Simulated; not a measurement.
**CH4ClNOSi: a spread of methods and bases**

How do the results and run time of CH4ClNOSi respond when the settings are drawn wide?

Method: the settings change from run to run; program: unnamed code, Gaussian basis.

### Step 1. The geometry

An earlier PBE0-D4 in a triple-zeta def2 set relaxation fixed the geometry.

SMILES `N=C(Cl)[SiH2]O`, 9 atoms, charge 0, spin multiplicity 1.

Atoms are counted from 1 here; the program's logs count them from 0.

Bond lengths: N1–C2 1.252 Å, N1–H6 1.020 Å, C2–Cl3 1.768 Å, C2–Si4 1.896 Å, Si4–O5 1.635 Å, Si4–H7 1.482 Å, Si4–H8 1.482 Å, O5–H9 0.964 Å. Angles: C2–N1–H6 115.0°, N1–C2–Cl3 123.8°, N1–C2–Si4 119.8°, Cl3–C2–Si4 116.4°, C2–Si4–O5 105.5°, C2–Si4–H7 108.4°, C2–Si4–H8 108.4°, O5–Si4–H7 112.2°, O5–Si4–H8 112.2°, H7–Si4–H8 109.9°, Si4–O5–H9 113.2°.

Geometry (Å):

```
atom    x (Å)    y (Å)    z (Å)
  N1  -1.0077   0.2699   1.2633
  C2   0.0591   0.5654   0.6792
 Cl3   1.1808   1.8069   1.2487
 Si4   0.5457  -0.3421  -0.9123
  O5  -0.6578  -1.4124  -1.1914
  H6  -1.1966   0.8036   2.1118
  H7   1.8489  -1.0114  -0.6897
  H8   0.6701   0.6557  -2.0008
  H9  -1.3540  -1.3819  -0.5259
```

### Step 2. B2GP-PLYP/aug-cc-pVTZ

Set apart from the defaults: multiplicity 3, finite nuclei.

Contents of in.yaml:

```yaml
crystal:
  periodic: [false, false, false]
  atoms:
    - {symbol: N, position_ang: [-1.007744, 0.269949, 1.263262]}
    - {symbol: C, position_ang: [0.059083, 0.565362, 0.679223]}
    - {symbol: Cl, position_ang: [1.180836, 1.806884, 1.248742]}
    - {symbol: Si, position_ang: [0.545684, -0.342082, -0.912297]}
    - {symbol: O, position_ang: [-0.657766, -1.412439, -1.191397]}
    - {symbol: H, position_ang: [-1.196573, 0.803632, 2.111808]}
    - {symbol: H, position_ang: [1.848867, -1.011412, -0.689714]}
    - {symbol: H, position_ang: [0.670092, 0.655656, -2.000808]}
    - {symbol: H, position_ang: [-1.353979, -1.381850, -0.525918]}
basis:
  gaussian: {orbitals: aug-cc-pVTZ, nuclear_model: gaussian}
magnetization: {spin_polarized: true, initial_magnetization: 2}
hamiltonian: {xc: {name: B2GP-PLYP}}
```

Started as:

```bash
dft run in.yaml --threads 4 --pin off --events-out ev --progress --plain --max-ram 10444MiB
```

Output:

```text
Functional definition: B2GP-PLYP
  name "B2GP-PLYP"
  cite "Karton, Tarnopolsky, Lamère, Schatz & Martin, J. Phys. Chem. A 112, 12868 (2008) doi:10.1021/jp801805p"
  cite "Becke, Phys. Rev. A 38, 3098 (1988) doi:10.1103/PhysRevA.38.3098"
  cite "Lee, Yang & Parr, Phys. Rev. B 37, 785 (1988) doi:10.1103/PhysRevB.37.785"
  parameter a = 0.65
  parameter c = 0.36
  exchange = (1 - a)*b88_x + a*exact_x
  correlation = (1 - c)*lyp_c + c*(mp2_os + mp2_ss)
1891 factors; integrals over basis functions are off by at most 1.1e-3 eV
mean field evaluation 1: about -25003.7237 eV, gradient 4.9e1 eV
mean field evaluation 2: about -25003.9037 eV, gradient 4.9e1 eV
mean field evaluation 4: about -25013.0557 eV, gradient 1.3e1 eV
mean field evaluation 8: about -25014.6647 eV, gradient 2.6e0 eV
mean field evaluation 16: about -25015.0371 eV, gradient 1.5e-1 eV
mean field evaluation 32: about -25015.0375 eV, gradient 1.5e-4 eV
mean field evaluation 64: about -25015.0374 eV, gradient 9.0e-2 eV
mean field -25015.03749675 eV, -919.2856722040 hartree, gradient 2.2e-6 eV, S^2 2.018970; 4 other end points of the search recorded, 0 dependent functions left out
13 core orbitals not correlated: weight in the atoms' cores, before any rotation towards them, 1.000 or more for the frozen orbitals, at most 0.000 for the correlated occupied ones
reference -25015.03764721 eV, -919.2856777335 hartree; 16, 14 occupied and 301, 303 virtual orbitals, 1891 factors
second order -27.96706986 eV of doubles, -0.00000000 eV of singles
Total energy: -25025.10579236 eV, -919.6556752434 hartree
```

Wall time 60 s (4 threads of Intel Xeon at 2.80GHz, shared host); peak memory 1.9 GiB.

⟨S²⟩ 2.019.

### Step 3. wB97X-V/pcseg-2

Options: relativity set to scalar.

Edit in.yaml of step 2 so:

```diff
@@ -13,4 +13,4 @@
 basis:
-  gaussian: {orbitals: aug-cc-pVTZ, nuclear_model: gaussian}
-magnetization: {spin_polarized: true, initial_magnetization: 2}
-hamiltonian: {xc: {name: B2GP-PLYP}}
+  gaussian: {orbitals: pcseg-2}
+hamiltonian: {xc: {name: wB97X-V}, pseudopotentials: {relativity: scalar}}
+output: {forces: true}
```

The command is unchanged.

Output:

```text
Functional definition: wB97X-V
  name "wB97X-V"
  cite "Mardirossian & Head-Gordon, Phys. Chem. Chem. Phys. 16, 9904 (2014) doi:10.1039/C3CP54374A"
  cite "Becke, J. Chem. Phys. 107, 8554 (1997) doi:10.1063/1.475007"
  cite "Vydrov & Van Voorhis, J. Chem. Phys. 133, 244103 (2010) doi:10.1063/1.3521275"
  parameter omega = 0.3/bohr
  parameter cx = 0.167
  parameter cx1 = 0.603
  parameter cx2 = 1.194
  parameter css0 = 0.556
  parameter css1 = -0.257
  parameter cos0 = 1.219
  parameter cos1 = -1.850
  parameter b = 6.0
  parameter c = 0.01
  exchange = spin_sum(e_x_unif_sr(omega)*poly(b97_u_x, 1 - cx, cx1, cx2)) + cx*exact_x_sr(omega) + exact_x_lr(omega)
  correlation = spin_sum(e_c_pw_same_spin*poly(b97_u_same, css0, css1))
      + integral(e_c_pw_opposite_spin*poly(b97_u_opposite, cos0, cos1)) + vv10(b, c)
1202 factors; their error is unknown
260 factors; integrals over basis functions are off by at most 2.9e-5 eV
mean field evaluation 1: about -25083.6909 eV, gradient 6.1e1 eV
mean field evaluation 2: about -25081.4196 eV, gradient 7.1e1 eV
mean field evaluation 4: about -25090.3860 eV, gradient 3.1e0 eV
mean field evaluation 8: about -25090.4129 eV, gradient 1.2e-1 eV
mean field evaluation 16: about -25090.4655 eV, gradient 1.4e-4 eV
mean field -25090.46546833 eV, -922.0575990327 hartree, gradient 6.3e-6 eV, S^2 0.000000; 0 other end points of the search recorded, 0 dependent functions left out
the calculation of the forces begins
reference -25090.46546604 eV, -922.0575989487 hartree; 28, 28 occupied and 186, 186 virtual orbitals, 1202 factors
Total energy: -25090.46546604 eV, -922.0575989487 hartree
Relativity: scalar
Atom 0 at    -1.007744     0.269949     1.263262 Å, force    -0.137818    -0.009699     0.112050 eV/Å
Atom 1 at     0.059083     0.565362     0.679223 Å, force     0.137860     0.045909    -0.066074 eV/Å
Atom 2 at     1.180836     1.806884     1.248742 Å, force    -0.043528    -0.003692     0.034653 eV/Å
Atom 3 at     0.545684    -0.342082    -0.912297 Å, force     0.150368    -0.017403    -0.157329 eV/Å
Atom 4 at    -0.657766    -1.412439    -1.191397 Å, force    -0.047731     0.029281     0.080317 eV/Å
Atom 5 at    -1.196573     0.803632     2.111808 Å, force     0.031552     0.005720    -0.021345 eV/Å
Atom 6 at     1.848867    -1.011412    -0.689714 Å, force    -0.079591     0.046309    -0.003847 eV/Å
Atom 7 at     0.670092     0.655656    -2.000808 Å, force    -0.009110    -0.053350     0.074624 eV/Å
Atom 8 at    -1.353979    -1.381850    -0.525918 Å, force    -0.002003    -0.043075    -0.053047 eV/Å
Dipole moment:    -0.040946     0.129489     0.201651 e Å
```

Wall time 6 s (4 threads of Intel Xeon at 2.80GHz, shared host); peak memory 0.7 GiB.

Largest force 0.218 eV/Å, dipole 1.17 D.

### Step 4. rPW86-PBE/aug-pcseg-2

This run has atoms shaken by 0.03 Å, density fitting with cc-pVTZ-jkfit, D3(BJ) dispersion, high accuracy, the search for lower states set to full.

Contents of in.yaml:

```yaml
crystal:
  periodic: [false, false, false]
  atoms:
    - {symbol: N, position_ang: [-0.996648, 0.233760, 1.251957]}
    - {symbol: C, position_ang: [0.108314, 0.524229, 0.659307]}
    - {symbol: Cl, position_ang: [1.166997, 1.781557, 1.271875]}
    - {symbol: Si, position_ang: [0.536309, -0.339684, -0.933160]}
    - {symbol: O, position_ang: [-0.673967, -1.460779, -1.177969]}
    - {symbol: H, position_ang: [-1.226194, 0.748680, 2.093416]}
    - {symbol: H, position_ang: [1.875027, -1.014251, -0.699456]}
    - {symbol: H, position_ang: [0.695376, 0.696718, -1.995741]}
    - {symbol: H, position_ang: [-1.362170, -1.346230, -0.562189]}
basis:
  gaussian: {orbitals: aug-pcseg-2, fitting: {mean_field: cc-pVTZ-jkfit}}
hamiltonian: {xc: {name: rPW86-PBE}, dispersion: d3bj}
accuracy: high
scf: {lower_state_search: full}
output: {forces: true}
```

Same command.

Output:

```text
Functional definition: rPW86-PBE
  name "rPW86-PBE"
  cite "Murray, Lee & Langreth, J. Chem. Theory Comput. 5, 2754 (2009) doi:10.1021/ct900365q"
  cite "Perdew, Burke & Ernzerhof, Phys. Rev. Lett. 77, 3865 (1996) doi:10.1103/PhysRevLett.77.3865"
  parent pbe
  exchange = rpw86_x
  correlation = pbe_c
599 factors; integrals over basis functions are off by at most 9.3e-1 eV
mean field evaluation 1: about -25049.5346 eV, gradient 1.1e2 eV
mean field evaluation 2: about -25049.5318 eV, gradient 1.1e2 eV
mean field evaluation 4: about -25067.5827 eV, gradient 3.5e1 eV
mean field evaluation 8: about -25071.1623 eV, gradient 2.3e0 eV
mean field evaluation 16: about -25071.1723 eV, gradient 4.6e-4 eV
mean field evaluation 32: about -25037.1905 eV, gradient 7.1e1 eV
mean field -25071.17232114 eV, -921.3485889508 hartree, gradient 5.5e-8 eV, S^2 0.000000; 1 other end points of the search recorded, 0 dependent functions left out
the calculation of the forces begins
reference -25071.17234131 eV, -921.3485896922 hartree; 28, 28 occupied and 302, 302 virtual orbitals, 599 factors
Total energy: -25071.39673679 eV, -921.3568360740 hartree
Atom 0 at    -0.996648     0.233760     1.251957 Å, force     0.910394    -0.392479    -1.227499 eV/Å
Atom 1 at     0.108314     0.524229     0.659307 Å, force    -2.062428     0.005194     1.362641 eV/Å
Atom 2 at     1.166997     1.781557     1.271875 Å, force     0.698870     0.518302     0.110887 eV/Å
Atom 3 at     0.536309    -0.339684    -0.933160 Å, force     0.753546    -0.736366    -0.340600 eV/Å
Atom 4 at    -0.673967    -1.460779    -1.177969 Å, force     1.953772     0.084186    -1.590932 eV/Å
Atom 5 at    -1.226194     0.748680     2.093416 Å, force     0.107373     0.323879     0.373545 eV/Å
Atom 6 at     1.875027    -1.014251    -0.699456 Å, force    -0.444331     0.158260    -0.206906 eV/Å
Atom 7 at     0.695376     0.696718    -1.995741 Å, force    -0.146304    -0.151401     0.005995 eV/Å
Atom 8 at    -1.362170    -1.346230    -0.562189 Å, force    -1.770893     0.190425     1.512870 eV/Å
Dipole moment:    -0.034132     0.185101     0.158210 e Å
```

It took 17 s on 4 threads of Intel Xeon at 2.80GHz, shared host; peak memory 0.9 GiB.

Largest force 2.521 eV/Å, dipole 1.18 D.

### Step 5. wPBEh/def2-mTZVP

This run has atoms shaken by 0.15 Å, density fitting with cc-pVTZ-jkfit, the search for lower states set to light.

Contents of in.yaml:

```yaml
crystal:
  periodic: [false, false, false]
  atoms:
    - {symbol: N, position_ang: [-1.164237, 0.134361, 1.341417]}
    - {symbol: C, position_ang: [0.006368, 0.642306, 0.779247]}
    - {symbol: Cl, position_ang: [0.886047, 1.738256, 1.276477]}
    - {symbol: Si, position_ang: [0.659896, -0.286321, -1.092176]}
    - {symbol: O, position_ang: [-0.459621, -1.610120, -1.101225]}
    - {symbol: H, position_ang: [-1.122551, 0.899068, 2.093359]}
    - {symbol: H, position_ang: [1.972146, -0.979902, -0.418256]}
    - {symbol: H, position_ang: [0.643281, 0.812258, -2.172930]}
    - {symbol: H, position_ang: [-1.189290, -1.083471, -0.338983]}
basis:
  gaussian: {orbitals: def2-mTZVP, fitting: {mean_field: cc-pVTZ-jkfit}}
hamiltonian: {xc: {name: wPBEh}}
scf: {lower_state_search: light}
output: {forces: true}
```

Same command.

Output:

```text
Functional definition: wPBEh
  name "wPBEh"
  cite "Heyd, Scuseria & Ernzerhof, J. Chem. Phys. 118, 8207 (2003) doi:10.1063/1.1564060"
  cite "Krukau, Vydrov, Izmaylov & Scuseria, J. Chem. Phys. 125, 224106 (2006) doi:10.1063/1.2404663"
  cite "Heyd & Scuseria, J. Chem. Phys. 120, 7274 (2004) doi:10.1063/1.1668634"
  cite "Ernzerhof & Perdew, J. Chem. Phys. 109, 3313 (1998) doi:10.1063/1.476928"
  cite "Perdew, Burke & Ernzerhof, Phys. Rev. Lett. 77, 3865 (1996) doi:10.1103/PhysRevLett.77.3865"
  parent pbe
  parameter a = 0.25
  parameter omega = 0.11/bohr
  exchange = wpbe_x - a*pbe_x_sr(omega) + a*exact_x_sr(omega)
  correlation = pbe_c
599 factors; integrals over basis functions are off by at most 1.8e-1 eV
599 factors; integrals over basis functions are off by at most 1.9e-7 eV
mean field evaluation 1: about -25014.9079 eV, gradient 7.7e1 eV
mean field evaluation 2: about -24958.7014 eV, gradient 1.7e2 eV
mean field evaluation 4: about -25025.8348 eV, gradient 2.2e1 eV
mean field evaluation 8: about -25026.8571 eV, gradient 9.6e-2 eV
mean field evaluation 16: about -25026.8660 eV, gradient 1.9e-5 eV
mean field -25026.86597080 eV, -919.7203606080 hartree, gradient 1.9e-5 eV, S^2 0.000000; 0 other end points of the search recorded, 0 dependent functions left out
the calculation of the forces begins
reference -25026.86600993 eV, -919.7203620460 hartree; 28, 28 occupied and 90, 90 virtual orbitals, 599 factors
Total energy: -25026.86600993 eV, -919.7203620460 hartree
Atom 0 at    -1.164237     0.134361     1.341417 Å, force     5.392347     4.152931    -1.074882 eV/Å
Atom 1 at     0.006368     0.642306     0.779247 Å, force    -8.692571   -10.611836    -5.298349 eV/Å
Atom 2 at     0.886047     1.738256     1.276477 Å, force     5.874907     7.748512     3.841895 eV/Å
Atom 3 at     0.659896    -0.286321    -1.092176 Å, force    -0.824599    -1.629892     3.708991 eV/Å
Atom 4 at    -0.459621    -1.610120    -1.101225 Å, force    -1.869718     4.397480     2.620445 eV/Å
Atom 5 at    -1.122551     0.899068     2.093359 Å, force    -1.629583    -1.707892     0.049553 eV/Å
Atom 6 at     1.972146    -0.979902    -0.418256 Å, force    -1.002072     1.161947    -1.522428 eV/Å
Atom 7 at     0.643281     0.812258    -2.172930 Å, force     0.252580    -0.892875     0.522901 eV/Å
Atom 8 at    -1.189290    -1.083471    -0.338983 Å, force     2.498709    -2.618374    -2.848128 eV/Å
Dipole moment:     0.395502     0.645126    -0.032866 e Å
```

It took 1.2 s on 4 threads of Intel Xeon at 2.80GHz, shared host.

Largest force 14.705 eV/Å, dipole 3.64 D.

(Part 1 of 2 ends here.)
